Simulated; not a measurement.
# BAs: further runs on the relaxed cell


Program: an electronic-structure code. Level of theory: DFT PBE, scalar-relativistic, plane waves, PAW. These are calculated values, not measurements.

1 further run of the same task is left out (set aside as unsound or not needed).

**Measured values to compare with.**

From “Basic Physical Properties of Cubic Boron Arsenide”, 2019, arxiv:1911.11281, for a bulk crystal of BAs at 300 K: band gap 1.82 eV (indirect).

The runs below are set against these values where they give the same quantity.

### Step 1. The system as given

Symmetry: F-43m, No. 216, cubic system. Conventional cell: a = 4.809 Å, b = 4.809 Å, c = 4.809 Å, α = 90.00°, β = 90.00°, γ = 90.00°. B (site symmetry -43m) is surrounded by 4 As at 2.08 Å. Around As (site symmetry -43m) lie 4 B at 2.08 Å.

Structure file:

```cif
data_structure
_symmetry_space_group_name_H-M 'P 1'
_symmetry_Int_Tables_number 1
_cell_length_a 3.4004
_cell_length_b 3.4004
_cell_length_c 3.4004
_cell_angle_alpha 60.000
_cell_angle_beta 60.000
_cell_angle_gamma 60.000
_cell_volume 27.80
loop_
_atom_site_label
_atom_site_type_symbol
_atom_site_fract_x
_atom_site_fract_y
_atom_site_fract_z
_atom_site_occupancy
B1 B 0.00000 0.00000 0.00000 1
As1 As 0.25000 0.25000 0.25000 1
```

This cell was relaxed beforehand with the same method: volume 13.90 Å³/atom, gap on the mesh 1.20 eV.

### Step 2. Level of theory: PBE with spin-orbit coupling

File input.yaml:

```yaml
crystal:
  lattice:
    - [0.0, 2.4044111851, 2.4044111851]
    - [2.4044111851, 0.0, 2.4044111851]
    - [2.4044111851, 2.4044111851, 0.0]
  atoms:
    - { symbol: B, position: [0.0, 0.0, 0.0] }
    - { symbol: As, position: [0.25, 0.25, 0.25] }
basis:
  ecutwfc: 420
kpoints:
  mp_grid: { grid: [10, 10, 10] }
  band_path:
    path:
      - [[0.0, 0.0, 0.0], [-0.5, -0.5, 0.0], [-0.375, -0.375, 0.25]]
      - [[-0.375, 0.0, 0.375], [0.0, 0.0, 0.0], [0.0, 0.0, 0.5], [-0.5, -0.25, 0.25], [-0.5, -0.5, 0.0]]
    npoints: 10
hamiltonian:
  xc: pbe
scf:
  occupations: { method: gaussian, width: 0.02 }
output:
  forces: true
  stress: true
  eigenvalues: true
  populations: true
  dos: { projected: true, de: 0.02 }
  bader: false
  write_density: true
  write_potential: true
  elf: true
  volumetric_format: npy
magnetization:
  noncollinear: true
  spin_orbit: true
```

The run is started by

```sh
> dft run input.yaml --threads 1 --pin off --max-ram 2560MiB --backend cpu --events-out ev --progress --plain --runs-dir out
```

The program printed:

```text
Warning: RAYON_NUM_THREADS=1 ignored (pool sized by the plan → 1); use --threads N
Engine: dft, aarch64-unknown-linux-gnu
Pseudopotentials: kind: paw_fr
Pseudopotential: B, paw_fr, valence charge 3, recommended cutoff 420 eV (normal), B.paw#standard-fr
Pseudopotential: As, paw_fr, valence charge 15, recommended cutoff 420 eV (normal), As.paw#standard-fr
Functional definition: PBE
  parameter kappa = 0.804
  parameter beta = 0.06672455060314922
  exchange = pbe_x(kappa = kappa, mu = beta*pi^2/3)
  correlation = pbe_c(beta = beta)
non-collinear run that drives no moment, with spin-orbit: no starting moment large enough to seed its density (crystal.atoms[].spin), no starting occupations that ask for one, no magnetisation constraint and no magnetic field, so the semilocal B_xc is pinned to zero
Crystal: 2 atoms, lattice volume = 27.801 Å³
Basis set: ecut = 420 eV, 537 PW (Γ), exchange–correlation on 48×48×48 points (8 copies of the dense FFT grid, shifted against one another)
Bands: 26, of which v1, the nominal top of the filled ones, is band 18 counted from 1 (17 counted from 0)
Symmetry: 24 space group operations + 24 with time reversal
Magnetic group: BNS 216.75 (UNI 1577), of the structure as read, at distance tolerance 3.0e-5 Å
k-points: 47 of 1000 (time reversal used)
Projection manifold: j_resolved (fully-relativistic pseudo-atomic orbitals)
Non-local potential: B, projectors of the file, l = 0: 2, l = 1: 4, l = 2: 2
Non-local potential: As, projectors of the file, l = 0: 2, l = 1: 4, l = 2: 6, l = 3: 2
PAW form: soft (Blöchl's): semilocal exchange-correlation on the pseudo side does not see the compensation charge
PAW one-centre angular grid: B, 110 points (default); XC on 64 Gauss nodes
PAW one-centre angular grid: As, 590 points (default); XC on 64 Gauss nodes
Initial density: superposition of atomic densities (chi_scale 0.1, normalization cell, long waves kept (reshape's long-wave potential 0.00 eV rms))
Initial wavefunctions: pseudopotential atomic-orbital guess
Functional: x = pbe(κ = 0.804, μ = 0.2195149727645171), c = pbe(β = 0.06672455060314922)
SCF iter   1: F=—  HF=-5012.836904 eV  |F-HF|=—  |Δ(HF+E_count)|=         —  Δρ=7.56e-2  dr2=2.01e0  dr2_m=0.00e0 (ungated)  ethr=3.10e-3  |M|=0.00e0 ∫|m|=0.00e0 μB  |m|>n=0.0e0 m-floor=0.0e0 τ_xc=0.0e0  β_m=0.30  ⟨swp⟩=6.9  Hψ=6368  notcnv=0
preconditioner: auto → none  [insulator: Δε(μ)=1.683 eV  Ē_g=12.277 eV  σ=0.020 eV  W_gap=1.00  n_scr=8 (ndim 8)  ℏωp=19.9 eV  f_vac=0.000  D(μ)=0.00/eV (n_scr^D=0)  ε∞_Penn≈3.6]
SCF iter   2: F=—  HF=-5012.312716 eV  |F-HF|=—  |Δ(HF+E_count)|=   5.24e-1  Δρ=3.59e-2  dr2=3.48e-1  dr2_m=0.00e0 (ungated)  ethr=3.10e-3  |M|=0.00e0 ∫|m|=0.00e0 μB  |m|>n=0.0e0 m-floor=0.0e0 τ_xc=0.0e0  β_m=0.39  ⟨swp⟩=2.1  Hψ=2068  notcnv=0  defer=136
SCF iter   3: F=—  HF=-5012.233217 eV  |F-HF|=—  |Δ(HF+E_count)|=   7.95e-2  Δρ=1.36e-2  dr2=3.52e-2  dr2_m=0.00e0 (ungated)  ethr=1.93e-3  |M|=0.00e0 ∫|m|=0.00e0 μB  |m|>n=0.0e0 m-floor=0.0e0 τ_xc=0.0e0  β_m=0.54  ⟨swp⟩=2.0  Hψ=1575  notcnv=0  defer=136
SCF iter   4: F=—  HF=-5012.231006 eV  |F-HF|=—  |Δ(HF+E_count)|=   2.21e-3  Δρ=1.99e-3  dr2=6.16e-4  dr2_m=0.00e0 (ungated)  ethr=1.95e-4  |M|=0.00e0 ∫|m|=0.00e0 μB  |m|>n=0.0e0 m-floor=0.0e0 τ_xc=0.0e0  β_m=0.56  ⟨swp⟩=2.6  Hψ=1566  notcnv=0  defer=136
SCF iter   5: F=—  HF=-5012.231133 eV  |F-HF|=—  |Δ(HF+E_count)|=   1.28e-4  Δρ=4.63e-4  dr2=2.66e-5  dr2_m=0.00e0 (ungated)  ethr=3.42e-6  |M|=0.00e0 ∫|m|=0.00e0 μB  |m|>n=0.0e0 m-floor=0.0e0 τ_xc=0.0e0  β_m=0.69  ⟨swp⟩=2.6  Hψ=1703  notcnv=0  defer=136
SCF iter   6: F=—  HF=-5012.231151 eV  |F-HF|=—  |Δ(HF+E_count)|=   1.77e-5  Δρ=4.64e-5  dr2=3.64e-7  dr2_m=0.00e0 (ungated)  ethr=1.48e-7  |M|=0.00e0 ∫|m|=0.00e0 μB  |m|>n=0.0e0 m-floor=0.0e0 τ_xc=0.0e0  β_m=0.85  ⟨swp⟩=2.0  Hψ=1544  notcnv=0  defer=136
SCF iter   7: F=-5012.231151 eV  HF=-5012.231151 eV  |F-HF|=4.24e-9  |Δ(HF+E_count)|=   1.95e-7  Δρ=5.43e-6  dr2=4.60e-9  dr2_m=0.00e0 (ungated)  ethr=5.56e-10  |M|=0.00e0 ∫|m|=0.00e0 μB  |m|>n=0.0e0 m-floor=0.0e0 τ_xc=0.0e0  ⟨swp⟩=13.7  Hψ=8178  notcnv=0
SCF 1 converged in 7 iterations: F = -5012.231151 eV  dr2 = 4.60e-9
NSCF: frozen V_eff on 62 k-points
SCF converged after 7 iterations
Magnetization: |M| = 0.0000 μB,  M = (+0.0000, +0.0000, +0.0000) μB
Absolute magnetization: 0.0000 μB (∫|m|)
  site 0: m = (+0.0000, +0.0000, +0.0000) μB, |m| = 0.0000 μB  (R = 0.86 Å)
  site 1: m = (+0.0000, +0.0000, +0.0000) μB, |m| = 0.0000 μB  (R = 0.86 Å)
Free energy (F): -5012.231151 eV
Harris-Foulkes:  -5012.231151 eV  (|F-HF|=4.24e-9)
Internal energy: -5012.231151 eV  (E = F + TS)
E sigma→0 (E₀):  -5012.231151 eV
Fermi energy:    11.444632 eV
--- Per-component energies (eV) ---
  E_band       = -214.981147
  E_kinetic    = 151.236677
  E_local      = -1711.475310  (includes V_loc(G=0)·N_el)
  E_nonlocal   = -657.512840
  E_hartree    = 946.689389
  E_xc         = -111.118863
  E_vxc        = -117.244635  (∫ρ·V_xc dr)
  E_paw        = -1915.695525  (= ΣΔE_a)
  E_vpaw       = 226.635396  (= ΣTr[D̂ρ^β])
  E_aug_tail   = 0.000006  (compensation charges beyond the density's cutoff)
  E_ewald      = -1714.354685
  E_smearing   = -0.000000  (= −TS)
  E_closure    = -0.000000  (closes the sum)
  Σ components = -5012.231151   (vs F -5012.231151, Δ=0.00e0)
--- Forces (eV/Å), atoms counted from 1 ---
  atom   1  B      0.00000000    -0.00000000    -0.00000000
  atom   2  As    -0.00000000    -0.00000000    -0.00000000
  max |Σ_I F_I| component: 4.44e-16 eV/Å
--- Stress (GPa, compression-positive) ---
        0.029461       0.000000      -0.000000
       -0.000000       0.029461       0.000000
        0.000000       0.000000       0.029461
  P = ⅓ Tr σ = 0.0295 GPa (0.295 kbar)
--- Band table (eV; the first three rows and the last of 47) ---
  k-point 0: bands = ["-25.3943", "-25.3943", "-25.3943", "-25.3943", "-24.6768", "-24.6768", "-24.6639", "-24.6639", "-24.6639", "-24.6639", "-4.4118", "-4.4118", "10.6656", "10.6656", "10.8752", "10.8752", "10.8752", "10.8752", "13.9288", "13.9288", "14.1377", "14.1377", "14.1377", "14.1377", "15.2331", "15.2331"]
  k-point 1: bands = ["-25.3943", "-25.3939", "-25.3937", "-25.3937", "-24.6762", "-24.6762", "-24.6640", "-24.6640", "-24.6635", "-24.6630", "-4.2505", "-4.2505", "9.4151", "9.4151", "10.4506", "10.4506", "10.5812", "10.5826", "14.1463", "14.1463", "14.4048", "14.4048", "14.5246", "14.5264", "16.1600", "16.1600"]
  k-point 2: bands = ["-25.3942", "-25.3934", "-25.3922", "-25.3922", "-24.6747", "-24.6747", "-24.6644", "-24.6644", "-24.6620", "-24.6613", "-3.7754", "-3.7754", "7.0916", "7.0916", "9.8818", "9.8818", "10.0196", "10.0216", "13.9180", "13.9180", "15.0963", "15.0963", "15.2269", "15.2308", "17.8313", "17.8313"]
  k-point 46: bands = ["-25.3914", "-25.3900", "-25.3890", "-25.3876", "-24.6712", "-24.6682", "-24.6614", "-24.6600", "-24.6599", "-24.6584", "-0.1979", "-0.1976", "2.7576", "2.8253", "5.4971", "5.6294", "5.8254", "5.8430", "15.3124", "15.3497", "15.6184", "15.6198", "18.4348", "18.5795", "18.6585", "18.6864"]
--- Löwdin populations: 2 sites ---
  site symbol       q [e]
     0      B      3.5810
     1     As     14.3813
  spilling = 0.002093 (of n_electrons = 18.000000)
```

It took 13 s on 1 thread of Arm Neoverse V2, shared host; peak memory 0.39 GiB.

Site by site:

| atom | Löwdin electrons |
| --- | --- |
| B1 | 3.58 |
| As2 | 14.38 |

From bands.tsv, the levels nearest the gap at the path's corners, in eV from the valence-band top:

```
point  band 15  band 16  band 17  band 18  band 19  band 20  band 21  band 22
    Γ     0.00     0.00     0.00     0.00     3.05     3.05     3.26     3.26
    X    -4.12    -4.12    -3.99    -3.99     1.40     1.40     1.40     1.40
    U    -5.93    -5.83    -3.48    -3.48     1.99     2.00     5.42     5.45
    K    -5.93    -5.83    -3.48    -3.48     1.99     2.00     5.42     5.45
    Γ     0.00     0.00     0.00     0.00     3.05     3.05     3.26     3.26
    L    -1.93    -1.93    -1.78    -1.78     2.51     2.51     4.66     4.66
    W    -5.51    -5.37    -5.14    -5.12     5.19     5.20     5.77     5.77
    X    -4.12    -4.12    -3.99    -3.99     1.40     1.40     1.40     1.40
```

Highest filled and lowest empty level along the path:

```
distance (1/Å)  highest filled (eV)  lowest empty (eV)
          0.00                 0.00               3.05
          0.52                -2.08               1.93
          1.05                -3.77               1.14
          1.40                -4.01               1.42
          1.58                -3.84               1.61
          1.77                -3.48               1.99
          2.18                -2.16               3.27
          2.74                -0.44               3.62
          3.27                -0.08               3.16
          3.72                -1.12               2.89
          4.17                -1.75               2.52
          4.56                -2.29               3.39
          4.93                -3.96               4.34
          5.28                -5.10               4.94
          5.54                -4.63               2.80
          5.80                -4.03               1.46
```

States per cell in windows of 1 eV, from dos.tsv and pdos.tsv (zero at the valence-band top):

| from | to | total | B 2s | B 2p | As 4s | As 4p |
| --- | --- | --- | --- | --- | --- | --- |
| -8 | -7 | 0.86 | 0.25 | 0.12 | 0.06 | 0.42 |
| -7 | -6 | 0.31 | 0.07 | 0.06 | 0.04 | 0.14 |
| -6 | -5 | 0.71 | 0.05 | 0.26 | 0.03 | 0.36 |
| -5 | -4 | 0.92 | 0.06 | 0.38 | 0.03 | 0.45 |
| -4 | -3 | 1.15 | 0.04 | 0.52 | 0.02 | 0.57 |
| -3 | -2 | 1.01 | 0.02 | 0.48 | 0.01 | 0.49 |
| -2 | -1 | 0.53 | 0.01 | 0.26 | 0.01 | 0.25 |
| -1 | 0 | 0.12 | 0.00 | 0.06 | 0.00 | 0.05 |
| 0 | 1 | 0.00 | 0.00 | 0.00 | 0.00 | 0.00 |
| 1 | 2 | 0.16 | 0.03 | 0.06 | 0.02 | 0.04 |
| 2 | 3 | 0.72 | 0.12 | 0.26 | 0.09 | 0.16 |
| 3 | 4 | 1.32 | 0.19 | 0.52 | 0.18 | 0.27 |

The solved bands begin to run out at 4.4 eV, so nothing above is shown.

A further 12 or so states lie below the table's range.

Axes a, b and c in the maps are those of this run's conventional cell (a, b, c = 4.809, 4.809, 4.809 Å).

Density in a lattice plane of the grid's cell (edges 4.81 and 4.81 Å, at 0.000 of the third edge), which holds B.

Values in e/Å³, 12 rows by 12 columns:
```
0.63 0.65 0.43 0.23 0.12 0.07 0.05 0.07 0.12 0.23 0.43 0.65
0.47 0.43 0.35 0.25 0.17 0.12 0.10 0.12 0.17 0.25 0.35 0.43
0.22 0.23 0.25 0.26 0.25 0.23 0.22 0.23 0.25 0.26 0.25 0.23
0.10 0.12 0.17 0.25 0.35 0.43 0.47 0.43 0.35 0.25 0.17 0.12
0.05 0.07 0.12 0.23 0.43 0.65 0.63 0.65 0.43 0.23 0.12 0.07
0.04 0.05 0.10 0.22 0.47 0.63 0.23 0.63 0.47 0.22 0.10 0.05
0.05 0.07 0.12 0.23 0.43 0.65 0.63 0.65 0.43 0.23 0.12 0.07
0.10 0.12 0.17 0.25 0.35 0.43 0.47 0.43 0.35 0.25 0.17 0.12
0.22 0.23 0.25 0.26 0.25 0.23 0.22 0.23 0.25 0.26 0.25 0.23
0.47 0.43 0.35 0.25 0.17 0.12 0.10 0.12 0.17 0.25 0.35 0.43
0.63 0.65 0.43 0.23 0.12 0.07 0.05 0.07 0.12 0.23 0.43 0.65
0.23 0.63 0.47 0.22 0.10 0.05 0.04 0.05 0.10 0.22 0.47 0.63
```
Columns run along the first of these edges and rows up along the second, over one cell in 12 and 12 even steps from the bottom left corner. Atoms in the plane (fractional): B at (0.00, 0.00), B at (0.50, 0.50).

ELF in the same plane.

Values, 12 rows by 12 columns:
```
0.20 0.52 0.69 0.48 0.20 0.07 0.04 0.07 0.20 0.48 0.69 0.52
0.61 0.69 0.69 0.51 0.33 0.20 0.14 0.20 0.33 0.51 0.69 0.69
0.41 0.48 0.51 0.49 0.51 0.48 0.41 0.48 0.51 0.49 0.51 0.48
0.14 0.20 0.33 0.51 0.69 0.69 0.61 0.69 0.69 0.51 0.33 0.20
0.04 0.07 0.20 0.48 0.69 0.52 0.20 0.52 0.69 0.48 0.20 0.07
0.02 0.04 0.14 0.41 0.61 0.20 0.01 0.20 0.61 0.41 0.14 0.04
0.04 0.07 0.20 0.48 0.69 0.52 0.20 0.52 0.69 0.48 0.20 0.07
0.14 0.20 0.33 0.51 0.69 0.69 0.61 0.69 0.69 0.51 0.33 0.20
0.41 0.48 0.51 0.49 0.51 0.48 0.41 0.48 0.51 0.49 0.51 0.48
0.61 0.69 0.69 0.51 0.33 0.20 0.14 0.20 0.33 0.51 0.69 0.69
0.20 0.52 0.69 0.48 0.20 0.07 0.04 0.07 0.20 0.48 0.69 0.52
0.01 0.20 0.61 0.41 0.14 0.04 0.02 0.04 0.14 0.41 0.61 0.20
```
Columns run along the first of these edges and rows up along the second, over one cell in 12 and 12 even steps from the bottom left corner. Atoms in the plane (fractional): B at (0.00, 0.00), B at (0.50, 0.50).

Both are smooth fields of the valence electrons: close to the nuclei they are not physical.

Maxima of ELF outside the ion cores: 0.90 on the B–As line, 0.9 Å from B.

### Step 3. Band edges anywhere in the zone (PBE with spin-orbit coupling)

File input.yaml:

```yaml
crystal:
  lattice:
    - [0.0, 2.4044111851, 2.4044111851]
    - [2.4044111851, 0.0, 2.4044111851]
    - [2.4044111851, 2.4044111851, 0.0]
  atoms:
    - { symbol: B, position: [0.0, 0.0, 0.0] }
    - { symbol: As, position: [0.25, 0.25, 0.25] }
basis:
  ecutwfc: 420
kpoints:
  mp_grid: { grid: [10, 10, 10] }
  band_path: { path: [VBM, CBM], npoints: 2 }
hamiltonian:
  xc: pbe
scf:
  occupations: { method: gaussian, width: 0.02 }
output:
  forces: false
  stress: false
  eigenvalues: true
magnetization:
  noncollinear: true
  spin_orbit: true
checkpoint:
  read: start.run
  write: ck
  compress: false
  write_wavefunctions: false
  write_every: 100000
```

The run is started by

```sh
> dft run input.yaml --threads 1 --pin off --max-ram 2560MiB --backend cpu --events-out ev --progress --plain --runs-dir out
```

The program printed, cut to the lines that bear on the results:

```text
[...]
SCF converged after 2 iterations
Magnetization: |M| = 0.0000 μB,  M = (+0.0000, +0.0000, +0.0000) μB
Absolute magnetization: 0.0000 μB (∫|m|)
  site 0: m = (+0.0000, +0.0000, +0.0000) μB, |m| = 0.0000 μB  (R = 0.86 Å)
  site 1: m = (+0.0000, +0.0000, +0.0000) μB, |m| = 0.0000 μB  (R = 0.86 Å)
Free energy (F): -5012.231151 eV
[...]
E sigma→0 (E₀):  -5012.231151 eV
Fermi energy:    11.444635 eV
[...]
--- Band table (eV; the first three rows and the last of 47) ---
  k-point 0: bands = ["-25.3944", "-25.3944", "-25.3944", "-25.3944", "-24.6769", "-24.6769", "-24.6641", "-24.6641", "-24.6641", "-24.6641", "-4.4118", "-4.4118", "10.6656", "10.6656", "10.8752", "10.8752", "10.8752", "10.8752", "13.9288", "13.9288", "14.1377", "14.1377", "14.1377", [...]
[...]
```

It took 12 s on 1 thread of Arm Neoverse V2, shared host; peak memory 0.37 GiB.

start.run is the saved state of the run that this one goes on from.

(Continued in part 2 of 2.)
